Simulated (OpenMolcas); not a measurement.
# Ta²⁺ among point charges: CASSCF levels and susceptibility

Aim: the splitting of the states of Ta²⁺ in the field of 6 point charges, its lowest levels with spin-orbit coupling and its magnetic susceptibility.

The numbers are computed with OpenMolcas 26.06 (state-averaged CASSCF, spin-orbit coupling by RASSI with atomic mean-field integrals), except any that are marked as measured or tabulated.

1 further run of the same task is left out (it didn't finish).

## 1. The atom as given

```
Species                           : Ta²⁺ (tantalum, Z = 73, 71 electrons)
Basis                             : ANO-RCC-VTZP [8s7p5d3f2g1h], 104 functions
Scalar Hamiltonian                : DKH2, point nucleus
Inactive shells                   : 1s 2s 2p 3s 3p 3d 4s 4p 4d 4f 5s 5p
Active space                      : 3 electrons in 5 orbitals (5d)
Some configurations of this space : 5d³
Orbitals                          : optimised for each spin and parity, averaged over all roots
```

The outer shells:

5d3
```
5d [↑ ][↑ ][↑ ][  ][  ]
```

The ion sits among 6 point charges of -1.1 e arranged as a tetragonal octahedron (D4h), 1.83 Å from the ion, with the axial distance 1.922 Å. The active orbitals were held to one l.

Each step is its own input file, run in one work folder so that later steps find the files of earlier ones. Labels, J, g values, rates, χT and fits are worked out afterwards by a script from the matrices that RASSI stores. The input lists half of the charges; inversion (Group=XYZ) makes the rest.

## 2. Basis and integrals

File a.inp:

```
&GATEWAY
Coord
1

Ta 0.0 0.0 0.0
Basis=ANO-RCC-VTZP
Group=XYZ
NoMove
AngMom=0.0 0.0 0.0
AMFI
XField
3 Angstrom 0
1.830000 0.000000 0.000000 -1.100000
0.000000 1.830000 0.000000 -1.100000
0.000000 0.000000 1.921500 -1.100000
&SEWARD
```

The program printed:

```text
Basis set label: TA.ANO-RCC...8S7P5D3F2G1H.

      Electronic valence basis set:
      ------------------
      Associated Effective Charge  73.000000 au
      Associated Actual Charge     73.000000 au
      Nuclear Model: Point charge

      Shell  nPrim  nBasis  Cartesian Spherical Contaminant
         s      24       8        X
         p      21       7        X
         d      15       5                 X
         f      11       3                 X
         g       4       2                 X
         h       2       1                 X
                  Relativistic Douglas-Kroll-Hess integrals:
                    - DKH order of Hamiltonian: 2
                    - DKH order of Properties : 0
                  Atomic mean-field integrals
```

## 3. CASSCF: quartets of even parity, 10 roots

File a.inp:

```
&RASSCF
FileOrb=start.orb
Symmetry=1
Spin=4
nActEl=3 0 0
Inactive=15 19
Ras2=5 0
CIRoot=10 10 1
SDav=10
CIMx=300
Iter=120 100
PrWF=0.3
OrbListing=Nothing
MaxOrb=0
SupSym
1
25 4 5 6 7 8 10 11 12 13 14 16 17 18 19 20 24 25 26 27 28 29 30 31 32
33
0
>>> COPY $Project.JobIph JOB001
```

start.orb holds the contracted functions of the basis, ordered by shell, or the orbitals of the step before.

The program printed (excerpt; [...] marks lines left out):

```text
[...]
      Number of active orbitals                  5
[...]
      Spin quantum number                      1.5
[...]
      Active orbitals                            5   0
[...]
      Number of CSFs                            10
      Number of root(s) required                10
[...]
      Convergence after 10 iterations
[...]
      Natural orbitals and occupation numbers for root  1
      sym 1:   0.000000   1.000000   0.000000   1.000000   1.000000
      Natural orbitals and occupation numbers for root  2
      sym 1:   1.000000   0.009794   0.990206   0.990206   0.009794
      Natural orbitals and occupation numbers for root  3
      sym 1:   0.990206   0.009794   0.990206   0.009794   1.000000
::    RASSCF root number  1 Total energy: -15593.11424044
::    RASSCF root number  2 Total energy: -15593.02429727
::    RASSCF root number  3 Total energy: -15593.02429727
[...]
::    RASSCF root number  7 Total energy: -15592.98465710
::    RASSCF root number  8 Total energy: -15592.90683024
::    RASSCF root number  9 Total energy: -15592.90683024
::    RASSCF root number 10 Total energy: -15592.90258537
```

## 4. CASSCF: doublets of even parity, 40 roots

File a.inp:

```
&RASSCF
FileOrb=start.orb
Symmetry=1
Spin=2
nActEl=3 0 0
Inactive=15 19
Ras2=5 0
CIRoot=40 40 1
SDav=40
CIMx=300
Iter=120 100
PrWF=0.3
OrbListing=Nothing
MaxOrb=0
SupSym
1
25 4 5 6 7 8 10 11 12 13 14 16 17 18 19 20 24 25 26 27 28 29 30 31 32
33
0
>>> COPY $Project.JobIph JOB002
```

The program printed (excerpt; [...] marks lines left out):

```text
[...]
      Number of active orbitals                  5
[...]
      Spin quantum number                      0.5
[...]
      Active orbitals                            5   0
[...]
      Number of CSFs                            40
      Number of root(s) required                40
[...]
      Convergence after 10 iterations
[...]
      Natural orbitals and occupation numbers for root  1
      sym 1:   0.981576   0.999012   0.001807   0.999012   0.018592
      Natural orbitals and occupation numbers for root  2
      sym 1:   1.001793   0.990889   0.013741   0.990889   0.002687
      Natural orbitals and occupation numbers for root  3
      sym 1:   1.395335   0.992841   0.008910   0.601511   0.001404
::    RASSCF root number  1 Total energy: -15593.06889264
::    RASSCF root number  2 Total energy: -15593.06871744
::    RASSCF root number  3 Total energy: -15593.06809622
[...]
::    RASSCF root number 27 Total energy: -15592.86964919
::    RASSCF root number 28 Total energy: -15592.86964919
::    RASSCF root number 29 Total energy: -15592.86540665
::    RASSCF root number 30 Total energy: -15592.86449530
```

## 5. State interaction with spin-orbit coupling

File a.inp:

```
&RASSI
NrOfJobIphs=2 10 40
1 2 3 4 5 6 7 8 9 10
1 2 3 4 5 6 7 8 9 10 11 12 13 14 15 16 17 18 19 20 21 22 23 24 25 26 27
28 29 30 31 32 33 34 35 36 37 38 39 40
IphNames
JOB001
JOB002
EJob
SpinOrbit
DIPRint=1.0
SOCoupling=1000.0
Subsets=2
Property=9
'ANGMOM' 1 'ANGMOM' 2 'ANGMOM' 3 'MLTPL  1' 1 'MLTPL  1' 2 'MLTPL  1' 3
'AMFI' 1 'AMFI' 2 'AMFI' 3
SOProperty=3
'ANGMOM' 1 'ANGMOM' 2 'ANGMOM' 3
```

The program printed:

```text
SPIN-FREE ENERGIES:
  (Shifted by EMIN (a.u.) =     -15593.1142404429)

 SF State       Relative EMIN(au)   Rel lowest level(eV)    D:o, cm**(-1)      L_eff

     1             0.0000000000        0.0000000000              0.0000         2.9
    11             0.0453478079        1.2339767158           9952.6934         3.8
    12             0.0455230005        1.2387439505           9991.1438         3.8
    13             0.0461442252        1.2556483344          10127.4868         3.8
    14             0.0461442252        1.2556483344          10127.4868         3.8
    15             0.0473467789        1.2883714883          10391.4168         3.8
    16             0.0701352232        1.9084766479          15392.9023         3.4
    17             0.0714122052        1.9432250985          15673.1674         3.4
    18             0.0714122052        1.9432250985          15673.1674         3.4
     2             0.0899431725        2.4474784076          19740.2446         2.8
     3             0.0899431725        2.4474784076          19740.2446         2.8
     4             0.0989277181        2.6919603487          21712.1245         2.9
     5             0.1106062009        3.0097480541          24275.2552         1.8
    19             0.1292689630        3.5175876813          28371.2580         3.9
     6             0.1295833392        3.5261422949          28440.2556         1.9
     7             0.1295833392        3.5261422949          28440.2556         1.9
    20             0.1350097577        3.6738026628          29631.2168         4.1
    21             0.1350097577        3.6738026628          29631.2168         4.1
    22             0.1407894435        3.8310759267          30899.7112         3.6
    23             0.1412202097        3.8427976724          30994.2535         4.5
    24             0.1416794293        3.8552936746          31095.0405         3.7
    25             0.1416794293        3.8552936746          31095.0405         3.7
    26             0.1449056847        3.9430845567          31803.1217         4.1
    27             0.1460302470        3.9736854536          32049.9346         3.7
    28             0.1551600112        4.2221189937          34053.6863         2.9
    29             0.1659864888        4.5167224579          36429.8234         2.6
    30             0.1684741812        4.5844160166          36975.8088         3.8
    31             0.1684741812        4.5844160166          36975.8088         3.8
    32             0.1815184816        4.9393695147          39838.7018         2.7
    33             0.1815184816        4.9393695147          39838.7018         2.7
    34             0.1816935313        4.9441328577          39877.1208         3.0
    35             0.2026973146        5.5156749181          44486.9184         2.3
     9             0.2074102057        5.6439192187          45521.2784         2.3
     8             0.2074102057        5.6439192187          45521.2784         2.3
    10             0.2116550738        5.7594279654          46452.9193         2.4
    36             0.2219341426        6.0391356750          48708.9141         2.4
    37             0.2445912569        6.6556671629          53681.5759         4.5
    38             0.2445912569        6.6556671629          53681.5759         4.5
    39             0.2488337976        6.7711125764          54612.7060         3.5
    40             0.2497451420        6.7959115229          54812.7230         4.5
Eigenvalues of complex Hamiltonian:
   -----------------------------------
  (Shifted by EMIN (a.u.) =     -15593.1142404429)

 SO State       Relative EMIN(au)   Rel lowest level(eV)    D:o, cm**(-1)     J-value

     1            -0.0029518903        0.0000000000              0.0000         2.6
     2            -0.0029518903        0.0000000000              0.0000         2.6
     3            -0.0028772919        0.0020299262             16.3725         2.4
     4            -0.0028772919        0.0020299262             16.3725         2.4
     5             0.0391877586        1.1466782632           9248.5839         3.4
     6             0.0391877586        1.1466782632           9248.5839         3.4
     7             0.0406480906        1.1864159219           9569.0897         2.7
     8             0.0406480906        1.1864159219           9569.0897         2.7
     9             0.0421277320        1.2266790137           9893.8335         3.1
    10             0.0421277320        1.2266790137           9893.8335         3.1
    11             0.0434752137        1.2633458604          10189.5715         2.7
    12             0.0434752137        1.2633458604          10189.5715         2.7
    13             0.0453949686        1.3155850532          10610.9091         3.1
    14             0.0453949686        1.3155850532          10610.9091         3.1
    15             0.0690952206        1.9605017622          15812.5131         3.1
    16             0.0690952206        1.9605017622          15812.5131         3.1
    17             0.0696306588        1.9750717789          15930.0282         2.7
    18             0.0696306588        1.9750717789          15930.0282         2.7
    19             0.0723977142        2.0503671936          16537.3267         2.4
    20             0.0723977142        2.0503671936          16537.3267         2.4
    21             0.0869574885        2.4465588345          19732.8278         2.4
    22             0.0869574885        2.4465588345          19732.8278         2.4
    23             0.0892051661        2.5077212567          20226.1360         2.7
    24             0.0892051661        2.5077212567          20226.1360         2.7
    25             0.0903489630        2.5388455575          20477.1704         2.5
    26             0.0903489630        2.5388455575          20477.1704         2.5
    27             0.0927502515        2.6041879451          21004.1923         2.5
    28             0.0927502515        2.6041879451          21004.1923         2.5
    29             0.0979009330        2.7443451287          22134.6362         2.5
    30             0.0979009330        2.7443451287          22134.6362         2.5
    31             0.0987521029        2.7675066424          22321.4464         2.4
    32             0.0987521029        2.7675066424          22321.4464         2.4
    33             0.1110621577        3.1024802994          25023.1912         2.8
    34             0.1110621577        3.1024802994          25023.1912         2.8
    35             0.1113303651        3.1097785926          25082.0559         2.3
    36             0.1113303651        3.1097785926          25082.0559         2.3
    37             0.1241990982        3.4599546610          27906.4163         2.5
    38             0.1241990982        3.4599546610          27906.4163         2.5
    39             0.1285741925        3.5790070419          28866.6385         2.4
    40             0.1285741925        3.5790070419          28866.6385         2.4
    41             0.1302540756        3.6247189903          29235.3303         2.4
Weights of the five most important spin-orbit-free states for each spin-orbit state.

 SO State  Total energy (au)           Spin-free states, spin, and weights
 -------------------------------------------------------------------------------------------------------
    1        -0.002952       1 1.5  0.9637   16 0.5  0.0103    2 1.5  0.0074    3 1.5  0.0074   17 0.5  0.0023
    2        -0.002952       1 1.5  0.9637   16 0.5  0.0103    3 1.5  0.0074    2 1.5  0.0074   17 0.5  0.0023
    3        -0.002877       1 1.5  0.9663    4 1.5  0.0080   18 0.5  0.0071   17 0.5  0.0071    2 1.5  0.0029
    4        -0.002877       1 1.5  0.9663    4 1.5  0.0080   17 0.5  0.0071   18 0.5  0.0071    3 1.5  0.0029
    5         0.039188      14 0.5  0.3141   13 0.5  0.3141   12 0.5  0.2383   16 0.5  0.0613    4 1.5  0.0127
    6         0.039188      14 0.5  0.3141   13 0.5  0.3141   12 0.5  0.2383   16 0.5  0.0613    4 1.5  0.0127
    7         0.040648      11 0.5  0.8159   15 0.5  0.0528   17 0.5  0.0217   18 0.5  0.0217    3 1.5  0.0200
    8         0.040648      11 0.5  0.8159   15 0.5  0.0528   17 0.5  0.0217   18 0.5  0.0217    3 1.5  0.0200
    9         0.042128      12 0.5  0.6785   14 0.5  0.1432   13 0.5  0.1432    4 1.5  0.0086    2 1.5  0.0043
   10         0.042128      12 0.5  0.6785   14 0.5  0.1432   13 0.5  0.1432    4 1.5  0.0086    2 1.5  0.0043
   11         0.043475      15 0.5  0.7990   11 0.5  0.0559   14 0.5  0.0355   13 0.5  0.0355   17 0.5  0.0234
   12         0.043475      15 0.5  0.7990   11 0.5  0.0559   14 0.5  0.0355   13 0.5  0.0355   17 0.5  0.0234
```

These steps took 19 s in all on 1 thread, shared host.

Spin-free states, with their symmetry labels:

```tsv
state	degeneracy	E (cm-1)	free-ion L (%)
4B1	1	0	F (100)
2A1	1	9953	G (57)
2B1	1	9991	G (56)
2E	2	10127	H (37)
2A2	1	10391	H (38)
2B2	1	15393	D (49)
2E	2	15673	D (47)
4E	2	19740	F (98)
4B2	1	21712	F (100)
4A2	1	24275	P (67)
2A1	1	28371	G (96)
4E	2	28440	P (60)
2E	2	29631	H (48)
2B1	1	30900	D (48)
2A2	1	30994	H (75)
2E	2	31095	G (42)
2B2	1	31803	G (50)
2A1	1	32050	H (49)
2A2	1	34054	F (37)
2B2	1	36430	F (52)
2E	2	36976	H (48)
2E	2	39839	F (60)
2B1	1	39877	F (91)
2A1	1	44487	D (85)
```

With spin-orbit coupling:

```csv
E (cm-1),Degeneracy,Label,2S+1,g
0.0,2,E3/2,4,1.70 3.46 3.46
16.4,2,E1/2,4,0.03 0.03 5.23
9249,2,E3/2,2,2.22 2.45 2.45
9569,2,E1/2,2,1.28 1.28 3.20
9894,2,E3/2,2,0.42 1.34 1.34
10190,2,E1/2,2,0.58 2.53 2.53
10611,2,E1/2,2,0.25 0.75 0.75
15813,2,E3/2,2,1.19 2.54 2.54
15930,2,E1/2,2,0.50 0.50 0.51
16537,2,E3/2,2,0.54 0.54 3.77
19733,2,E3/2,4,2.26 2.26 2.85
20226,2,E3/2,4,0.41 2.54 2.54
20477,2,E1/2,4,0.93 0.93 2.43
21004,2,E1/2,4,1.54 1.54 5.73
22135,2,E3/2,4,2.13 3.22 3.22
22321,2,E1/2,4,0.02 0.02 6.36
25023,2,E1/2,4,1.91 4.22 4.22
25082,2,E3/2,4,0.00 0.00 5.66
27906,2,E1/2,4,2.55 2.55 3.34
28867,2,E1/2,4,0.22 2.12 2.12
29235,2,E3/2,4,1.31 2.09 2.09
29247,2,E1/2,2,1.08 1.54 1.54
29537,2,E3/2,4,2.58 2.58 5.19
30222,2,E3/2,2,0.35 0.35 1.25
```

The table of states holds 24 of 37 computed; the rest, higher up, is left out. Principal g values are given for doublets only; a zero marks a field direction without first-order Zeeman splitting.

Powder χT (cm³ K/mol): 0.93 at 2 K, 1.07 at 5 K, 1.23 at 10 K, 1.34 at 20 K, 1.39 at 50 K, 1.40 at 100 K, 1.41 at 150 K, 1.42 at 200 K, 1.42 at 250 K, 1.43 at 300 K.

Orbitals of the lowest block (energies include the constant potential of the surroundings):

```tsv
shell	space	energy (hartree)	mean occupation	⟨r²⟩ (bohr²)
1s	inactive	-2484.6583	2.000	0.000446
2s	inactive	-431.2767	2.000	0.00729
2p	inactive	-379.1827	6.000	0.00601
3s	inactive	-100.1167	2.000	0.0477
3p	inactive	-84.2340	6.000	0.0483
3d	inactive	-64.9724	10.000	0.0404
4s	inactive	-20.6099	2.000	0.238
4p	inactive	-15.2756	6.000	0.270
4d	inactive	-8.1774	10.000	0.318
4f	inactive	-0.2834	14.000	0.492
5s	inactive	-1.9823	2.000	1.40
5p	inactive	-0.5635	6.000	1.89
5d	RAS2		3.000	6.42
```

## 6. Results

```
                                            quantity                              value
                                              method                             CASSCF
                              spin-free ground state    4B1, 1-fold in its orbital part
first state of the same spin within the active space                   4E at 19700 cm⁻¹
                                        lowest level  2-fold E3/2, g = 1.70, 3.46, 3.46
                                          next level                          16.4 cm⁻¹
                                         χT at 300 K                     1.43 cm³ K/mol
                           effective moment at 300 K                            3.38 μB
```

In words: The spin-free ground state (4B1) comes to 100 % from free-ion F terms and keeps the highest spin of the shell. χT at 300 K is 1.43, against 1.88 cm³ K/mol for the spin alone, so spin-orbit coupling lowers it. The field of point charges can differ much from that of real complexes. Point charges carry no covalency, so the field is a model and not that of real ligands.
